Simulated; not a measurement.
**C: a line through an energy map**

Aim: follow the energy of C (P6_3/mmc, No. 194; 8 atoms in the cell) along one coordinate, amplitude of mode 8 (761 cm⁻¹), with the other held at amplitude of mode 18 (1194 cm⁻¹) = −0.024 Å.

A COD entry behind a cell of this session may itself be a prediction, so a difference from it is no test against experiment.

Program: an electronic-structure code. Level of theory: DFT PBE, scalar-relativistic, plane waves, PAW. These are calculated values, not measurements.

9 further runs of the same task are left out: 9 set aside as unsound or not needed. Runs told in other sessions of the task aren't counted.

## (1) The system as given

The structure is hexagonal, space group P6_3/mmc (No. 194). Conventional cell: a = 2.512 Å, b = 2.512 Å, c = 4.180 Å, α = 90.00°, β = 90.00°, γ = 120.00°. Around C (site symmetry 3m) lie 4 C at 1.54 to 1.57 Å.

Structure file:

```
C
1.0
     2.51164    0.00000    0.00000
    -1.25582    2.17514    0.00000
     0.00000    0.00000    4.18029
C
4
Direct
  0.33333 0.66667 0.06273
  0.66667 0.33333 0.56273
  0.33333 0.66667 0.43727
  0.66667 0.33333 0.93727
```

It is the result of an earlier relaxation at this level (volume 5.71 Å³/atom; gap on the mesh: 3.36 eV).

## (2) What is varied

The energy is mapped over two normal modes frozen in (zone-centre modes of the cell shown, which folds in the wave vector (0, 1/2, 0) of the primitive cell).

- amplitude of mode 8 (761 cm⁻¹), largest displacement: 11 values from −0.060 to 0.060 Å
- amplitude of mode 18 (1194 cm⁻¹), largest displacement: 11 values from −0.060 to 0.060 Å

Nothing else is relaxed (the cell and all other modes fixed). Energies count from the relaxed high-symmetry cell. Points are written as (first, second).

The modes come from a phonon run on the reference cell, made beforehand.

The patterns, per unit of each coordinate (Å):

```tsv
atom	x1	y1	z1	x2	y2	z2
C1	1.000	0.000	0.000	1.000	0.000	0.000
C2	-1.000	0.000	0.000	-1.000	0.000	0.000
C3	-1.000	0.000	0.000	1.000	0.000	0.000
C4	1.000	0.000	0.000	-1.000	0.000	0.000
C5	-1.000	0.000	0.000	-1.000	0.000	0.000
C6	1.000	0.000	0.000	1.000	0.000	0.000
C7	1.000	0.000	0.000	-1.000	0.000	0.000
C8	-1.000	0.000	0.000	1.000	0.000	0.000
```

## (3) The run at (−0.060 Å, −0.024 Å)

input.yaml reads:

```yaml
crystal:
  lattice:
    - [-2.5116408742, 0.0, 0.0]
    - [0.0, 0.0, -4.1802949113]
    - [0.0, -4.3502896045, 0.0]
  atoms:
    - { symbol: C, position: [0.5334442718, 0.9372685928, 0.1666666667] }
    - { symbol: C, position: [-0.0334442718, 0.9372685928, 0.6666666667] }
    - { symbol: C, position: [-0.0143332593, 0.4372685928, 0.3333333333] }
    - { symbol: C, position: [0.5143332593, 0.4372685928, 0.8333333333] }
    - { symbol: C, position: [0.4665557282, 0.5627314072, 0.1666666667] }
    - { symbol: C, position: [0.0334442718, 0.5627314072, 0.6666666667] }
    - { symbol: C, position: [0.0143332593, 0.0627314072, 0.3333333333] }
    - { symbol: C, position: [0.4856667407, 0.0627314072, 0.8333333333] }
basis:
  ecutwfc: 520.0
kpoints:
  mp_grid: { grid: [10, 6, 6] }
hamiltonian:
  xc: pbe
  pseudopotentials: { kind: paw, paw: { folder: soft_1 } }
scf:
  occupations: { method: gaussian, width: 0.05 }
output:
  forces: true
  stress: true
  eigenvalues: true
  write_density: true
  write_potential: true
  elf: true
  volumetric_format: npy
```

Run with:

```console
dft run input.yaml --threads 2 --pin off --max-ram 4096MiB --backend cpu --events-out ev --progress --plain --runs-dir out
```

Log:

```text
Warning: RAYON_NUM_THREADS=2 ignored (pool sized by the plan → 2); use --threads N
Engine: dft, aarch64-unknown-linux-gnu
Pseudopotentials: kind: paw
Pseudopotential: C, paw, valence charge 4, recommended cutoff 420 eV (normal), <dir>
Functional definition: PBE
  parameter kappa = 0.804
  parameter beta = 0.06672455060314922
  exchange = pbe_x(kappa = kappa, mu = beta*pi^2/3)
  correlation = pbe_c(beta = beta)
Crystal: 8 atoms, lattice volume = 45.675 Å³
Basis set: ecut = 520 eV, 1235 PW (Γ), exchange–correlation on 40×64×72 points (8 copies of the dense FFT grid, shifted against one another)
Bands: 24, of which v1, the nominal top of the filled ones, is band 16 counted from 1 (15 counted from 0)
Symmetry: 4 space group operations
Space group: Pnc2 (ITA 30), of the structure as read, at distance tolerance 3.6e-5 Å
k-points: 96 of 360 (time reversal used)
Non-local potential: C, projectors of the file, l = 0: 2, l = 1: 2, l = 2: 1
PAW form: soft (Blöchl's): semilocal exchange-correlation on the pseudo side does not see the compensation charge
PAW one-centre angular grid: C, 110 points (default); XC on 64 Gauss nodes
Initial density: superposition of atomic densities (chi_scale 0.1, normalization cell)
Initial wavefunctions: pseudopotential atomic-orbital guess
Functional: x = pbe(κ = 0.804, μ = 0.2195149727645171), c = pbe(β = 0.06672455060314922)
SCF iter   1: F=—  HF=-2007.927495 eV  |F-HF|=—  |Δ(HF+E_count)|=         —  Δρ=1.36e-1  dr2=6.04e0  ethr=3.10e-3  ⟨swp⟩=5.9  Hψ=10833  notcnv=0
preconditioner: auto → none  [insulator: Δε(μ)=4.319 eV  Ē_g=16.856 eV  σ=0.050 eV  W_gap=1.00  n_scr=10 (ndim 8)  ℏωp=31.1 eV  f_vac=0.000  D(μ)=0.00/eV (n_scr^D=0)  ε∞_Penn≈4.4]
SCF iter   2: F=—  HF=-2005.962419 eV  |F-HF|=—  |Δ(HF+E_count)|=    1.97e0  Δρ=5.46e-2  dr2=8.42e-1  ethr=3.10e-3  ⟨swp⟩=3.0  Hψ=5450  notcnv=0  defer=295
SCF iter   3: F=—  HF=-2005.759838 eV  |F-HF|=—  |Δ(HF+E_count)|=   2.03e-1  Δρ=6.16e-3  dr2=6.76e-3  ethr=2.63e-3  ⟨swp⟩=2.8  Hψ=3915  notcnv=0  defer=295
SCF iter   4: F=—  HF=-2005.763177 eV  |F-HF|=—  |Δ(HF+E_count)|=   3.34e-3  Δρ=2.93e-3  dr2=6.73e-3  ethr=2.11e-5  ⟨swp⟩=2.0  Hψ=3916  notcnv=0  defer=295
SCF iter   5: F=—  HF=-2005.761284 eV  |F-HF|=—  |Δ(HF+E_count)|=   1.89e-3  Δρ=3.08e-4  dr2=1.30e-5  ethr=2.10e-5  ⟨swp⟩=2.0  Hψ=3120  notcnv=0  defer=295
SCF iter   6: F=—  HF=-2005.761314 eV  |F-HF|=—  |Δ(HF+E_count)|=   2.96e-5  Δρ=8.11e-5  dr2=1.10e-6  ethr=4.06e-8  ⟨swp⟩=2.0  Hψ=3836  notcnv=0  defer=295
SCF iter   7: F=-2005.761316 eV  HF=-2005.761316 eV  |F-HF|=6.32e-8  |Δ(HF+E_count)|=   1.67e-6  Δρ=9.83e-6  dr2=8.34e-8  ethr=3.13e-10  ⟨swp⟩=15.8  Hψ=18625  notcnv=0
SCF 1 converged in 7 iterations: F = -2005.761316 eV  dr2 = 8.34e-8
SCF converged after 7 iterations
Free energy (F): -2005.761316 eV
Harris-Foulkes:  -2005.761316 eV  (|F-HF|=6.32e-8)
Internal energy: -2005.761316 eV  (E = F + TS)
E sigma→0 (E₀):  -2005.761316 eV
Fermi energy:    15.189904 eV
--- Per-component energies (eV) ---
  E_band       = 137.760690
  E_kinetic    = 716.716547
  E_local      = -445.182482  (includes V_loc(G=0)·N_el)
  E_nonlocal   = 183.759924
  E_hartree    = 107.197386
  E_xc         = -381.142804
  E_vxc        = -470.692162  (∫ρ·V_xc dr)
  E_paw        = -799.484830  (= ΣΔE_a)
  E_vpaw       = -61.235529  (= ΣTr[D̂ρ^β])
  E_aug_tail   = 0.000014  (compensation charges beyond the density's cutoff)
  E_ewald      = -1387.625071
  E_smearing   = -0.000000  (= −TS)
  E_closure    = -0.000000  (closes the sum)
  Σ components = -2005.761316   (vs F -2005.761316, Δ=0.00e0)
--- Forces (eV/Å), atoms counted from 1 ---
  atom   1  C      3.05451672     0.13034996     0.08866397
  atom   2  C     -3.05451672     0.13034996     0.08866397
  atom   3  C     -0.03734483    -0.13035356     0.08407858
  atom   4  C      0.03734483    -0.13035356     0.08407858
  atom   5  C     -3.05451672     0.13034996    -0.08866397
  atom   6  C      3.05451672     0.13034996    -0.08866397
  atom   7  C      0.03734483    -0.13035356    -0.08407858
  atom   8  C     -0.03734483    -0.13035356    -0.08407858
  max |Σ_I F_I| component: 1.44e-5 eV/Å
--- Stress (GPa, compression-positive) ---
       -0.053513       0.000000       0.000000
        0.000000       1.360633       0.000000
        0.000000       0.000000       0.556056
  P = ⅓ Tr σ = 0.6211 GPa (6.211 kbar)
--- Band table (eV; the first three rows and the last of 96) ---
  k-point 0: bands = ["-8.1958", "-2.9808", "-2.6682", "-1.1196", "-0.0819", "2.1334", "3.5534", "4.3276", "7.1621", "7.6441", "10.0627", "10.4855", "10.7662", "13.1818", "13.2084", "13.5651", "18.1774", "18.3513", "18.4882", "18.7071", "21.3331", "21.4406", "21.6500", "22.0113"]
  k-point 1: bands = ["-8.0239", "-4.0765", "-2.5134", "0.0784", "0.1985", "1.0693", "3.7669", "4.8529", "7.3142", "8.3457", "9.5214", "10.1481", "10.5720", "12.8354", "12.9392", "12.9607", "18.2053", "18.6004", "18.7583", "18.9892", "21.6134", "21.6156", "21.8180", "21.9679"]
  k-point 2: bands = ["-7.5101", "-5.4967", "-2.0506", "-0.2308", "0.5471", "1.7556", "3.3365", "6.8276", "7.5943", "7.7529", "9.3881", "9.6625", "10.8243", "11.1332", "12.3018", "12.3718", "18.3122", "18.6149", "19.5346", "19.5963", "21.3669", "21.4662", "22.4049", "23.1403"]
  k-point 95: bands = ["-1.5437", "-1.5437", "-1.4240", "-1.4240", "0.4471", "0.4471", "0.7168", "0.7168", "8.4134", "8.4134", "8.4445", "8.4445", "8.7566", "8.7566", "8.8858", "8.8858", "19.0784", "19.0784", "19.2876", "19.2876", "19.6821", "19.6821", "20.3012", "20.3012"]
```

Wall time 19 s (2 threads of Arm Neoverse N1, shared host); peak memory 0.41 GiB.

Density in a lattice plane of the grid's cell (edges 4.18 and 4.35 Å, at 0.014 of the third edge), which holds C.

Values in e/Å³, 12 rows by 12 columns:
```
0.28 0.22 0.14 0.10 0.13 0.22 0.27 0.24 0.16 0.13 0.16 0.24
0.76 0.49 0.24 0.15 0.23 0.48 0.74 0.71 0.49 0.39 0.49 0.71
1.52 0.83 0.32 0.17 0.30 0.83 1.48 1.50 1.24 1.02 1.22 1.49
1.67 0.94 0.33 0.17 0.31 0.96 1.61 1.58 1.76 1.48 1.69 1.60
1.73 0.95 0.37 0.21 0.35 0.97 1.72 1.70 1.29 1.03 1.27 1.66
1.58 1.17 0.63 0.43 0.61 1.18 1.55 1.18 0.61 0.43 0.62 1.15
1.77 1.70 1.30 1.05 1.29 1.69 1.71 0.96 0.35 0.21 0.37 0.96
1.67 1.59 1.73 1.50 1.76 1.59 1.62 0.97 0.32 0.17 0.33 0.96
1.54 1.51 1.25 1.03 1.25 1.52 1.52 0.86 0.31 0.17 0.32 0.83
0.77 0.71 0.50 0.40 0.49 0.73 0.77 0.51 0.24 0.16 0.24 0.48
0.28 0.24 0.16 0.13 0.16 0.24 0.28 0.23 0.14 0.11 0.14 0.22
0.16 0.13 0.09 0.07 0.09 0.13 0.16 0.14 0.09 0.07 0.09 0.13
```
Columns run along the first of these edges and rows up along the second, over one cell in 12 and 12 even steps from the bottom left corner. Atoms in the plane (fractional): C at (0.94, 0.67), C at (0.44, 0.33), C at (0.56, 0.67), C at (0.06, 0.33).

ELF in the same plane.

Ten even steps from ' ' (0.02) to '@' (0.93):
```
                                                
::::....          ....::::::::..............::::
++++--::..      ..::--==++++====----------====++
##**++--..      ..--++******++++++******++++++**
++****==::      ::==****++==--==##%%%%%%**++--==
--++++==::      ::==++==::..  ::##@@@@@@##--....
::==++==::      ::==++==::    ::##@@@@@@**--    
++##**++::..    ::++****++==--==##%%@@%%##==--==
@@@@%%**--::....--**%%@@@@%%##****######****##%%
@@@@%%##++==--==++##%%@@@@@@%%##++==--==++##%%@@
@@%%##****######****##%%@@@@%%**--....::--**%%@@
++----==##%%@@%%##==--==++****++::    ..::++****
..    ::**@@@@@@##::    ::==++==::      ::==++==
::    --**@@@@@@##--....::==++==::      ::==++==
++----==**%%%%%%##==--==++****==::      ::==****
****++++++******++++++******++==..      ..--++**
++++====----------====++++++==::..      ..::--==
::::::..............::::::::::..          ....::
                                                
                                                
```
Columns run along the first of these edges and rows up along the second, over one cell in 24 and 20 even steps from the bottom left corner. Atoms in the plane (fractional): C at (0.94, 0.67), C at (0.44, 0.33), C at (0.56, 0.67), C at (0.06, 0.33).

Both are smooth fields of the valence electrons: close to the nuclei they are not physical.

The highest ELF values outside the cores: 0.94 on the C–C line, 0.7 Å from C.

On the map this point reads 0.51 eV.

## (4) The run at (−0.048 Å, −0.024 Å)

input.yaml reads:

```yaml
crystal:
  lattice:
    - [-2.5116408742, 0.0, 0.0]
    - [0.0, 0.0, -4.1802949113]
    - [0.0, -4.3502896045, 0.0]
  atoms:
    - { symbol: C, position: [0.5286665187, 0.9372685928, 0.1666666667] }
    - { symbol: C, position: [-0.0286665187, 0.9372685928, 0.6666666667] }
    - { symbol: C, position: [-0.0095555062, 0.4372685928, 0.3333333333] }
    - { symbol: C, position: [0.5095555062, 0.4372685928, 0.8333333333] }
    - { symbol: C, position: [0.4713334813, 0.5627314072, 0.1666666667] }
    - { symbol: C, position: [0.0286665187, 0.5627314072, 0.6666666667] }
    - { symbol: C, position: [0.0095555062, 0.0627314072, 0.3333333333] }
    - { symbol: C, position: [0.4904444938, 0.0627314072, 0.8333333333] }
basis:
  ecutwfc: 520.0
kpoints:
  mp_grid: { grid: [10, 6, 6] }
hamiltonian:
  xc: pbe
  pseudopotentials: { kind: paw, paw: { folder: soft_1 } }
scf:
  occupations: { method: gaussian, width: 0.05 }
output:
  forces: true
  stress: true
  eigenvalues: true
```

Run with:

```console
dft run input.yaml --threads 2 --pin off --max-ram 4096MiB --backend cpu --events-out ev --progress --plain --runs-dir out
```

Log, cut to the lines that bear on the results:

```text
Warning: RAYON_NUM_THREADS=2 ignored (pool sized by the plan → 2); use --threads N
[...]
[... 3 set-up lines as earlier in the session ...]
[...]
Crystal: 8 atoms, lattice volume = 45.675 Å³
Basis set: ecut = 520 eV, 1235 PW (Γ), exchange–correlation on 40×64×72 points (8 copies of the dense FFT grid, shifted against one another)
Bands: 24, of which v1, the nominal top of the filled ones, is band 16 counted from 1 (15 counted from 0)
[... 2 set-up lines as earlier in the session ...]
k-points: 96 of 360 (time reversal used)
[...]
SCF iter   1: F=—  HF=-2008.076930 eV  |F-HF|=—  |Δ(HF+E_count)|=         —  Δρ=1.37e-1  dr2=6.07e0  ethr=3.10e-3  ⟨swp⟩=5.8  Hψ=10780  notcnv=0  defer=3
[...]
SCF iter   7: F=-2005.894726 eV  HF=-2005.894726 eV  |F-HF|=4.06e-8  |Δ(HF+E_count)|=   1.71e-6  Δρ=8.34e-6  dr2=5.66e-8  ethr=3.13e-10  ⟨swp⟩=11.6  Hψ=12297  notcnv=0
[...]
SCF converged after 7 iterations
Free energy (F): -2005.894726 eV
[...]
E sigma→0 (E₀):  -2005.894726 eV
Fermi energy:    15.192674 eV
[...]
--- Forces (eV/Å), atoms counted from 1 ---
  atom   1  C      2.74359430     0.11799328     0.07956379
  atom   2  C     -2.74359430     0.11799328     0.07956379
  atom   3  C      0.27609046    -0.11799552     0.07534825
  atom   4  C     -0.27609046    -0.11799552     0.07534825
  atom   5  C     -2.74359430     0.11799328    -0.07956379
  atom   6  C      2.74359430     0.11799328    -0.07956379
  atom   7  C     -0.27609046    -0.11799552    -0.07534825
  atom   8  C      0.27609046    -0.11799552    -0.07534825
[...]
--- Stress (GPa, compression-positive) ---
        0.497923       0.000000       0.000000
        0.000000       1.202698       0.000000
        0.000000       0.000000       0.428094
  P = ⅓ Tr σ = 0.7096 GPa (7.096 kbar)
--- Band table (eV; the first three rows and the last of 96) ---
[... band rows left out ...]
[...]
```

It took 13 s on 2 threads of Arm Neoverse N1, shared host; peak memory 0.4 GiB.

That is 0.38 eV from the zero.

## (5) Changing settings: occupations.method methfessel_paxton, ecutwfc left out

Edit input.yaml of step 4 so:

```diff
@@ -14,4 +14,2 @@
     - { symbol: C, position: [0.4904444938, 0.0627314072, 0.8333333333] }
-basis:
-  ecutwfc: 520.0
 kpoints:
@@ -22,6 +20,6 @@
 scf:
-  occupations: { method: gaussian, width: 0.05 }
+  occupations: { method: methfessel_paxton, width: 0.05 }
 output:
   forces: true
+  eigenvalues: true
   stress: true
-  eigenvalues: true
```

Run with:

```console
dft run input.yaml --threads 2 --pin off --max-ram 4096MiB --backend cpu --events-out ev --progress --plain --runs-dir out
```

Log, cut to the lines that bear on the results:

```text
Warning: RAYON_NUM_THREADS=2 ignored (pool sized by the plan → 2); use --threads N
[...]
[... 3 set-up lines as earlier in the session ...]
[...]
Crystal: 8 atoms, lattice volume = 45.675 Å³
Basis set: ecut = 420 eV, 875 PW (Γ), exchange–correlation on 36×60×60 points (8 copies of the dense FFT grid, shifted against one another)
Bands: 24, of which v1, the nominal top of the filled ones, is band 16 counted from 1 (15 counted from 0)
[... 2 set-up lines as earlier in the session ...]
k-points: 96 of 360 (time reversal used)
[...]
SCF iter   1: F=—  HF=-2008.063199 eV  |F-HF|=—  |Δ(HF+E_count)|=         —  Δρ=1.37e-1  dr2=6.07e0  ethr=3.10e-3  ⟨swp⟩=5.9  Hψ=10681  notcnv=0  defer=2
[...]
Step filling:    the computed levels leave a gap of 3.2944 eV = 65.9 smearing widths at the electron count; against every level under it full and every level over it empty, smearing changes F+E_penalty+E_count by +0.00e0 meV and its σ→0 estimate by +0.00e0 meV
[...]
--- Forces (eV/Å), atoms counted from 1 ---
  atom   1  C      2.74296499     0.11810589     0.07998228
  atom   2  C     -2.74296499     0.11810589     0.07998228
  atom   3  C      0.27623628    -0.11810951     0.07586106
  atom   4  C     -0.27623628    -0.11810951     0.07586106
  atom   5  C     -2.74296499     0.11810589    -0.07998228
  atom   6  C      2.74296499     0.11810589    -0.07998228
  atom   7  C     -0.27623628    -0.11810951    -0.07586106
  atom   8  C      0.27623628    -0.11810951    -0.07586106
[...]
--- Stress (GPa, compression-positive) ---
        0.490145       0.000000       0.000000
        0.000000       1.183622       0.000000
        0.000000       0.000000       0.439143
  P = ⅓ Tr σ = 0.7043 GPa (7.043 kbar)
--- Band table (eV; the first three rows and the last of 96) ---
[... band rows left out ...]
[...]
```

It took 10 s on 2 threads of Arm Neoverse N1, shared host; peak memory 0.36 GiB.

```tsv
run	ending	energy change	pressure (GPa)	gap (eV)	force (eV/Å)	cycles	time
step 4	converged	0	0.7	3.30	2.75	7	13 s
variant	converged	+1.6 meV/atom (σ→0)	0.7	3.29	2.75	7	10 s
```

Changing the smearing and cutoff moves the energy by +1.6 meV/atom (σ→0 values). 

## (6) The run at (−0.036 Å, −0.024 Å)

input.yaml reads:

```yaml
crystal:
  lattice:
    - [-2.5116408742, 0.0, 0.0]
    - [0.0, 0.0, -4.1802949113]
    - [0.0, -4.3502896045, 0.0]
  atoms:
    - { symbol: C, position: [0.5238887656, 0.9372685928, 0.1666666667] }
    - { symbol: C, position: [-0.0238887656, 0.9372685928, 0.6666666667] }
    - { symbol: C, position: [-0.0047777531, 0.4372685928, 0.3333333333] }
    - { symbol: C, position: [0.5047777531, 0.4372685928, 0.8333333333] }
    - { symbol: C, position: [0.4761112344, 0.5627314072, 0.1666666667] }
    - { symbol: C, position: [0.0238887656, 0.5627314072, 0.6666666667] }
    - { symbol: C, position: [0.0047777531, 0.0627314072, 0.3333333333] }
    - { symbol: C, position: [0.4952222469, 0.0627314072, 0.8333333333] }
basis:
  ecutwfc: 520.0
kpoints:
  mp_grid: { grid: [10, 6, 6] }
hamiltonian:
  xc: pbe
  pseudopotentials: { kind: paw, paw: { folder: soft_1 } }
scf:
  occupations: { method: gaussian, width: 0.05 }
output:
  forces: true
  stress: true
  eigenvalues: true
```

Run with:

```console
dft run input.yaml --threads 2 --pin off --max-ram 4096MiB --backend cpu --events-out ev --progress --plain --runs-dir out
```

Log, cut to the lines that bear on the results:

```text
Warning: RAYON_NUM_THREADS=2 ignored (pool sized by the plan → 2); use --threads N
[...]
[... 3 set-up lines as earlier in the session ...]
[...]
Crystal: 8 atoms, lattice volume = 45.675 Å³
Basis set: ecut = 520 eV, 1235 PW (Γ), exchange–correlation on 40×64×72 points (8 copies of the dense FFT grid, shifted against one another)
Bands: 24, of which v1, the nominal top of the filled ones, is band 16 counted from 1 (15 counted from 0)
[... 2 set-up lines as earlier in the session ...]
k-points: 96 of 360 (time reversal used)
[...]
SCF iter   1: F=—  HF=-2008.193132 eV  |F-HF|=—  |Δ(HF+E_count)|=         —  Δρ=1.37e-1  dr2=6.10e0  ethr=3.10e-3  ⟨swp⟩=5.8  Hψ=10723  notcnv=0  defer=5
[...]
SCF iter   7: F=-2005.998255 eV  HF=-2005.998255 eV  |F-HF|=2.30e-8  |Δ(HF+E_count)|=   1.76e-6  Δρ=7.08e-6  dr2=3.57e-8  ethr=3.13e-10  ⟨swp⟩=11.6  Hψ=12228  notcnv=0
[...]
SCF converged after 7 iterations
Free energy (F): -2005.998255 eV
[...]
E sigma→0 (E₀):  -2005.998255 eV
Fermi energy:    15.194918 eV
[...]
--- Forces (eV/Å), atoms counted from 1 ---
  atom   1  C      2.43420693     0.10795982     0.07193025
  atom   2  C     -2.43420693     0.10795982     0.07193025
  atom   3  C      0.58742853    -0.10795862     0.06846125
  atom   4  C     -0.58742853    -0.10795862     0.06846125
  atom   5  C     -2.43420693     0.10795982    -0.07193025
  atom   6  C      2.43420693     0.10795982    -0.07193025
  atom   7  C     -0.58742853    -0.10795862    -0.06846125
  atom   8  C      0.58742853    -0.10795862    -0.06846125
[...]
--- Stress (GPa, compression-positive) ---
        0.919976       0.000000       0.000000
        0.000000       1.088894       0.000000
        0.000000       0.000000       0.340870
  P = ⅓ Tr σ = 0.7832 GPa (7.832 kbar)
--- Band table (eV; the first three rows and the last of 96) ---
[... band rows left out ...]
[...]
```

Run time: 13 s. Hardware: 2 threads of Arm Neoverse N1, shared host; peak memory 0.4 GiB.

On the map this point reads 0.28 eV.

[end of part 1 of 2]
